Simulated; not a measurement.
# Cl on a LiMg(110) slab cut from the Pm-3m phase: a line through an energy map

Aim: follow the energy of Cl on a LiMg(110) slab cut from the Pm-3m phase (6 atoms of substrate and one adsorbate in a 1 × 1 cell) along one coordinate, position of Cl7 along the second surface vector, from above Li5, with the other held at position of Cl7 along the first surface vector, from above Li5 = 0.500.

Method: DFT PBE+D3(BJ), scalar-relativistic, plane waves, PAW.

1 further run of the same task is left out (set aside as unsound or not needed).

### Step 1. Starting point

The structure is orthorhombic, space group Pmm2 (No. 25). Conventional cell: a = 3.347 Å, b = 4.734 Å, c = 21.937 Å, α = 90.00°, β = 90.00°, γ = 90.00°. Li (site symmetry mm2) is surrounded by 6 Mg at 2.90 to 2.95 Å and 4 Li at 3.26 to 3.35 Å. Mg (site symmetry mm2) is surrounded by 6 Li at 2.80 to 2.90 Å. Li (site symmetry mm2) has 8 Mg at 2.80 to 2.90 Å as nearest neighbours. Mg (site symmetry mm2) is surrounded by 8 Li at 2.90 to 3.02 Å and 2 Mg at 3.18 Å. Li (site symmetry mm2) has 2 Cl at 2.76 Å and 6 Mg at 2.93 to 3.02 Å as nearest neighbours. Mg (site symmetry mm2) has 6 Li at 2.85 to 2.93 Å and 2 Mg at 3.18 Å as nearest neighbours. Cl (site symmetry mm2) has 2 Li at 2.76 Å as nearest neighbours.

Structure file:

```cif
data_structure
_symmetry_space_group_name_H-M 'Pmm2'
_symmetry_Int_Tables_number 25
_cell_length_a 3.3472
_cell_length_b 4.7336
_cell_length_c 21.9371
_cell_angle_alpha 90.000
_cell_angle_beta 90.000
_cell_angle_gamma 90.000
_cell_volume 347.58
loop_
_atom_site_label
_atom_site_type_symbol
_atom_site_symmetry_multiplicity
_atom_site_Wyckoff_symbol
_atom_site_fract_x
_atom_site_fract_y
_atom_site_fract_z
_atom_site_occupancy
Li1 Li 1 b 0.00000 0.50000 0.18234 1
Mg1 Mg 1 c 0.50000 0.00000 0.18234 1
Li2 Li 1 a 0.00000 0.00000 0.28445 1
Mg2 Mg 1 d 0.50000 0.50000 0.29281 1
Li3 Li 1 b 0.00000 0.50000 0.40740 1
Mg3 Mg 1 c 0.50000 0.00000 0.38949 1
Cl1 Cl 1 d 0.50000 0.50000 0.50768 1
```

This is the geometry of the first run shown, built on a cell relaxed beforehand with the same method.

### Step 2. The scan

Atoms count from 1 in the order of the input.

Cl is moved over the surface cell at a fixed height above a rigid substrate; the origin of the map has the adsorbate above Li5; the height is held at 2.20 Å.

First coordinate, position of Cl7 along the first surface vector, from above Li5: 8 values from 0.000 to 0.875, periodic. Second coordinate, position of Cl7 along the second surface vector, from above Li5: 10 values from 0.0 to 0.9, periodic.

Nothing else is relaxed. Points are written as (first, second).

The two vectors of the plane (Å): (3.347, 0.000, 0.000); (0.000, 4.734, 0.000).

### Step 3. The run at (4/8, 0/10) of the map's two axes

A dipole layer in the vacuum cancels the field that periodic copies would set up if the slab's two faces differ.

input.yaml reads:

```yaml
crystal:
  lattice:
    - [3.3471815451, 0.0, 0.0]
    - [0.0, 4.7336295368, 0.0]
    - [0.0, 0.0, 21.9371466996]
  atoms:
    - { symbol: Li, position: [0.0, 0.5, 0.1823391189] }
    - { symbol: Mg, position: [0.5, 0.0, 0.1823391189] }
    - { symbol: Li, position: [0.0, 0.0, 0.2844533007] }
    - { symbol: Mg, position: [0.5, 0.5, 0.2928072266] }
    - { symbol: Li, position: [0.0, 0.5, 0.4073978636] }
    - { symbol: Mg, position: [0.5, 0.0, 0.3894931673] }
    - { symbol: Cl, position: [0.5, 0.5, 0.507684379] }
basis:
  ecutwfc: 420
kpoints:
  mp_grid: { grid: [8, 6, 1] }
hamiltonian:
  xc: pbe
  dispersion: d3bj
scf:
  occupations: { method: gaussian, width: 0.1 }
output:
  forces: true
  eigenvalues: true
efield:
  axis: 3
  dipole_correction: true
  ramp_width: 0.04
```

Launch:

```bash
$ dft run input.yaml --threads 1 --pin off --max-ram 3072MiB --backend cpu --events-out ev --progress --plain --runs-dir out
```

Standard output, shortened:

```text
Warning: RAYON_NUM_THREADS=1 ignored (pool sized by the plan → 1); use --threads N
[...]
Pseudopotentials: kind: paw
Pseudopotential: Li, paw, valence charge 3, recommended cutoff 420 eV (normal), Li.paw
Pseudopotential: Mg, paw, valence charge 10, recommended cutoff 420 eV (normal), Mg.paw
Pseudopotential: Cl, paw, valence charge 7, recommended cutoff 420 eV (normal), Cl.paw
Functional definition: PBE
[...]
Crystal: 7 atoms, lattice volume = 347.579 Å³
Basis set: ecut = 420 eV, 6777 PW (Γ), exchange–correlation on 48×64×300 points (8 copies of the dense FFT grid, shifted against one another)
Bands: 30, of which v1, the nominal top of the filled ones, is band 23 counted from 1 (22 counted from 0)
Symmetry: 4 space group operations
Space group: Pmm2 (ITA 25), of the structure as read, at distance tolerance 7.0e-5 Å
k-points: 20 of 48
[...]
SCF iter   1: F=—  HF=-7466.873396 eV  |F-HF|=—  |Δ(HF+E_count)|=         —  Δρ=4.12e-3  dr2=1.11e0  ethr=1.77e-3  p=-0.318 e·Å  D=-1.66e-1 V/Å  ΔV_dip=3.63 eV  dr2_dipole=5.82e-1  V_vac-E_F(+/−)=7.05/3.42 eV  ⟨swp⟩=13.4  Hψ=3748  notcnv=0
[...]
SCF iter   8: F=-7466.835677 eV  HF=-7466.835677 eV  |F-HF|=1.23e-8  |Δ(HF+E_count)|=   1.25e-7  Δρ=1.04e-6  dr2=9.04e-9  ethr=2.17e-10  p=-0.305 e·Å  D=-1.59e-1 V/Å  ΔV_dip=3.49 eV  dr2_dipole=7.66e-10  V_vac-E_F(+/−)=7.31/3.83 eV  ⟨swp⟩=14.1  Hψ=2724  notcnv=0
[...]
SCF converged after 8 iterations
Free energy (F): -7466.835677 eV
[...]
E sigma→0 (E₀):  -7466.826334 eV
Entropy (-TS):   -0.018685 eV (-2.669 meV/atom)
Fermi energy:    -1.811675 eV
Dipole field:    D = -0.158897 V/Å  (p = -0.305216 e·Å, saw-weighted, corrected)
Work function:   Φ+ = 7.3124 eV   Φ− = 3.8266 eV
Levels:          The Fermi level and band energies are counted from a zero that moves with the ramp; work functions are not
[...]
--- Forces (eV/Å), atoms counted from 1 ---
  atom   1  Li     0.00000000    -0.00000000    -0.02592878
  atom   2  Mg     0.00000000     0.00000000    -0.05728071
  atom   3  Li    -0.00000000     0.00000000     0.23861526
  atom   4  Mg     0.00000000    -0.00000000    -0.13027520
  atom   5  Li    -0.00000000     0.00000000     1.40150608
  atom   6  Mg    -0.00000000    -0.00000000     0.76037346
  atom   7  Cl     0.00000000    -0.00000000    -2.18699080
[...]
--- Band table (eV; the first three rows and the last of 20) ---
[...]
```

Wall time 27 s (1 thread of Intel Xeon at 2.50GHz (Skylake/Cascade Lake), shared host); peak memory 0.52 GiB.

This gives work function 7.31 eV (top face), 3.83 eV (bottom face); dipole along +c -0.305 e·Å per cell.

### Step 4. Grid point (4/8, 1/10) of the map's two axes

Edit input.yaml of step 3 so:

```diff
@@ -12,3 +12,3 @@
     - { symbol: Mg, position: [0.5, 0.0, 0.3894931673] }
-    - { symbol: Cl, position: [0.5, 0.5, 0.507684379] }
+    - { symbol: Cl, position: [0.5, 0.6, 0.507684379] }
 basis:
```

Launch:

```bash
$ dft run input.yaml --threads 1 --pin off --max-ram 3072MiB --backend cpu --events-out ev --progress --plain --runs-dir out
```

Standard output, shortened:

```text
[...]
SCF converged after 8 iterations
Free energy (F): -7466.858644 eV
[...]
E sigma→0 (E₀):  -7466.849893 eV
Entropy (-TS):   -0.017504 eV (-2.501 meV/atom)
Fermi energy:    -1.804204 eV
Dipole field:    D = -0.158334 V/Å  (p = -0.304134 e·Å, saw-weighted, corrected)
Work function:   Φ+ = 7.2967 eV   Φ− = 3.8233 eV
Levels:          The Fermi level and band energies are counted from a zero that moves with the ramp; work functions are not
[...]
--- Forces (eV/Å), atoms counted from 1 ---
  atom   1  Li    -0.00000000    -0.00620660    -0.02525883
  atom   2  Mg    -0.00000000    -0.00355119    -0.05551615
  atom   3  Li     0.00000000     0.00881168     0.22763916
  atom   4  Mg    -0.00000000    -0.01407904    -0.11256640
  atom   5  Li     0.00000000     0.22793692     1.35836060
  atom   6  Mg     0.00000000    -0.30433368     0.83967037
  atom   7  Cl    -0.00000000     0.09143854    -2.23226514
[...]
--- Band table (eV; the first three rows and the last of 20) ---
[...]
```

Wall time 28 s (1 thread of Intel Xeon at 2.50GHz (Skylake/Cascade Lake), shared host); peak memory 0.52 GiB.

Read from this run: work function 7.30 eV (top face), 3.82 eV (bottom face); dipole along +c -0.304 e·Å per cell.

### Step 5. Point (4/8, 2/10) of the map's two axes

Edit input.yaml of step 4 so:

```diff
@@ -12,3 +12,3 @@
     - { symbol: Mg, position: [0.5, 0.0, 0.3894931673] }
-    - { symbol: Cl, position: [0.5, 0.6, 0.507684379] }
+    - { symbol: Cl, position: [0.5, 0.7, 0.507684379] }
 basis:
```

Launch:

```bash
$ dft run input.yaml --threads 1 --pin off --max-ram 3072MiB --backend cpu --events-out ev --progress --plain --runs-dir out
```

Standard output, shortened:

```text
[...]
SCF converged after 7 iterations
Free energy (F): -7466.912674 eV
[...]
E sigma→0 (E₀):  -7466.905691 eV
Entropy (-TS):   -0.013966 eV (-1.995 meV/atom)
Fermi energy:    -1.787052 eV
Dipole field:    D = -0.156120 V/Å  (p = -0.299881 e·Å, saw-weighted, corrected)
Work function:   Φ+ = 7.2507 eV   Φ− = 3.8259 eV
Levels:          The Fermi level and band energies are counted from a zero that moves with the ramp; work functions are not
[...]
--- Forces (eV/Å), atoms counted from 1 ---
  atom   1  Li    -0.00000000    -0.01135758    -0.02460503
  atom   2  Mg    -0.00000000    -0.00502485    -0.05242500
  atom   3  Li     0.00000000     0.01352328     0.20115293
  atom   4  Mg    -0.00000000    -0.02168534    -0.06921466
  atom   5  Li     0.00000000     0.37653762     1.23397862
  atom   6  Mg     0.00000000    -0.47582173     1.02336925
  atom   7  Cl    -0.00000000     0.12384150    -2.31225666
[...]
--- Band table (eV; the first three rows and the last of 20) ---
[...]
```

Run time: 29 s. Hardware: 1 thread of Intel Xeon at 2.50GHz (Skylake/Cascade Lake), shared host; peak memory 0.52 GiB.

From the log: work function 7.25 eV (top face), 3.83 eV (bottom face); dipole along +c -0.300 e·Å per cell.

### Step 6. Grid point (4/8, 3/10) of the map's two axes

Edit input.yaml of step 5 so:

```diff
@@ -12,3 +12,3 @@
     - { symbol: Mg, position: [0.5, 0.0, 0.3894931673] }
-    - { symbol: Cl, position: [0.5, 0.7, 0.507684379] }
+    - { symbol: Cl, position: [0.5, 0.8, 0.507684379] }
 basis:
@@ -25,2 +25,6 @@
   eigenvalues: true
+  write_density: true
+  write_potential: true
+  elf: true
+  volumetric_format: npy
 efield:
```

Launch:

```bash
$ dft run input.yaml --threads 1 --pin off --max-ram 3072MiB --backend cpu --events-out ev --progress --plain --runs-dir out
```

Standard output, shortened:

```text
Warning: RAYON_NUM_THREADS=1 ignored (pool sized by the plan → 1); use --threads N
[...]
[... 5 set-up lines as earlier in the session ...]
[...]
Crystal: 7 atoms, lattice volume = 347.579 Å³
Basis set: ecut = 420 eV, 6777 PW (Γ), exchange–correlation on 48×64×300 points (8 copies of the dense FFT grid, shifted against one another)
Bands: 30, of which v1, the nominal top of the filled ones, is band 23 counted from 1 (22 counted from 0)
Symmetry: 2 space group operations
Space group: Pm (ITA 6), of the structure as read, at distance tolerance 7.0e-5 Å
k-points: 20 of 48 (time reversal used)
[...]
WARN: The output density's exchange-correlation potential varies sharply where the density is thin. Do not read a vacuum level from v_tot or v_xc, or from such a field of the output density. On a cell that repeats whose density bears no net charge and no dipole along the vacuum's axis use [...]
SCF converged after 7 iterations
Free energy (F): -7466.964093 eV
[...]
E sigma→0 (E₀):  -7466.958871 eV
Entropy (-TS):   -0.010444 eV (-1.492 meV/atom)
Fermi energy:    -1.773341 eV
Dipole field:    D = -0.152965 V/Å  (p = -0.293823 e·Å, saw-weighted, corrected)
Work function:   Φ+ = 7.1988 eV   Φ− = 3.8431 eV
Levels:          The Fermi level and band energies are counted from a zero that moves with the ramp; work functions are not
[...]
--- Forces (eV/Å), atoms counted from 1 ---
  atom   1  Li    -0.00000000    -0.01304866    -0.02548051
  atom   2  Mg    -0.00000000    -0.00392325    -0.05501189
  atom   3  Li     0.00000000     0.01330014     0.17428252
  atom   4  Mg    -0.00000000    -0.02209533    -0.02171037
  atom   5  Li     0.00000000     0.38373835     1.06039437
  atom   6  Mg     0.00000000    -0.44213915     1.18467684
  atom   7  Cl    -0.00000000     0.08415158    -2.31703794
[...]
--- Band table (eV; the first three rows and the last of 20) ---
[...]
```

Wall time 34 s (1 thread of Intel Xeon at 2.50GHz (Skylake/Cascade Lake), shared host); peak memory 0.52 GiB.

This gives work function 7.20 eV (top face), 3.84 eV (bottom face); dipole along +c -0.294 e·Å per cell.

Density in a lattice plane of the grid's cell (edges 4.73 and 21.94 Å, at 0.500 of the third edge), which holds Mg and Cl.

Ten even steps from '0' (0.00 e/Å³) to '9' (24.47 e/Å³):
```
000000
000000
000000
000000
000000
000000
000000
000000
000000
000000
000000
800000
000000
000900
000000
300000
000000
000000
000000
000000
```
Columns run along the first of these edges and rows up along the second, over one cell in 6 and 20 even steps from the bottom left corner. Atoms in the plane (fractional): Mg at (0.00, 0.18), Mg at (0.50, 0.29), Mg at (0.00, 0.39), Cl at (0.80, 0.51).

ELF in the same plane.

Values, 12 rows by 6 columns:
```
0.00 0.00 0.00 0.00 0.00 0.00
0.00 0.00 0.00 0.00 0.00 0.00
0.00 0.00 0.00 0.00 0.00 0.00
0.00 0.00 0.00 0.00 0.00 0.00
0.22 0.02 0.00 0.07 0.27 0.36
0.85 0.29 0.01 0.63 0.86 0.42
0.34 0.04 0.54 0.27 0.27 0.04
0.34 0.64 0.32 0.08 0.34 0.68
0.49 0.66 0.39 0.08 0.36 0.62
0.38 0.07 0.69 0.62 0.71 0.07
0.32 0.30 0.26 0.22 0.27 0.32
0.01 0.01 0.01 0.00 0.01 0.01
```
Columns run along the first of these edges and rows up along the second, over one cell in 6 and 12 even steps from the bottom left corner. Atoms in the plane (fractional): Mg at (0.00, 0.18), Mg at (0.50, 0.29), Mg at (0.00, 0.39), Cl at (0.80, 0.51).

Both are smooth fields of the valence electrons: close to the nuclei they are not physical.

Outside the cores ELF peaks at 0.90 in the shell around Cl, 0.8 Å from Cl; 0.89 beside Cl, off the lines to its neighbours, 0.7 Å from Cl; 0.84 between the atoms, 1.8 Å from Mg.

### Step 7. Grid point (4/8, 4/10) of the map's two axes

Edit input.yaml of step 6 so:

```diff
@@ -12,3 +12,3 @@
     - { symbol: Mg, position: [0.5, 0.0, 0.3894931673] }
-    - { symbol: Cl, position: [0.5, 0.8, 0.507684379] }
+    - { symbol: Cl, position: [0.5, 0.9, 0.507684379] }
 basis:
@@ -25,6 +25,2 @@
   eigenvalues: true
-  write_density: true
-  write_potential: true
-  elf: true
-  volumetric_format: npy
 efield:
```

Launch:

```bash
$ dft run input.yaml --threads 1 --pin off --max-ram 3072MiB --backend cpu --events-out ev --progress --plain --runs-dir out
```

Standard output, shortened:

```text
Warning: RAYON_NUM_THREADS=1 ignored (pool sized by the plan → 1); use --threads N
[...]
[... 5 set-up lines as earlier in the session ...]
[...]
Crystal: 7 atoms, lattice volume = 347.579 Å³
Basis set: ecut = 420 eV, 6777 PW (Γ), exchange–correlation on 48×64×300 points (8 copies of the dense FFT grid, shifted against one another)
Bands: 30, of which v1, the nominal top of the filled ones, is band 23 counted from 1 (22 counted from 0)
[... 2 set-up lines as earlier in the session ...]
k-points: 20 of 48 (time reversal used)
[...]
SCF converged after 8 iterations
Free energy (F): -7466.989356 eV
[...]
E sigma→0 (E₀):  -7466.984692 eV
Entropy (-TS):   -0.009329 eV (-1.333 meV/atom)
Fermi energy:    -1.769001 eV
Dipole field:    D = -0.149797 V/Å  (p = -0.287736 e·Å, saw-weighted, corrected)
Work function:   Φ+ = 7.1578 eV   Φ− = 3.8717 eV
Levels:          The Fermi level and band energies are counted from a zero that moves with the ramp; work functions are not
[...]
--- Forces (eV/Å), atoms counted from 1 ---
  atom   1  Li    -0.00000000    -0.00885905    -0.02616658
  atom   2  Mg    -0.00000000    -0.00178347    -0.06285542
  atom   3  Li     0.00000000     0.00809932     0.15588818
  atom   4  Mg     0.00000000    -0.01415370     0.01281342
  atom   5  Li     0.00000000     0.23929158     0.90677093
  atom   6  Mg     0.00000000    -0.24833554     1.23902540
  atom   7  Cl    -0.00000000     0.02573981    -2.22546742
[...]
--- Band table (eV; the first three rows and the last of 20) ---
[...]
```

It took 29 s on 1 thread of Intel Xeon at 2.50GHz (Skylake/Cascade Lake), shared host; peak memory 0.52 GiB.

Read from this run: work function 7.16 eV (top face), 3.87 eV (bottom face); dipole along +c -0.288 e·Å per cell.

[end of part 1 of 2]
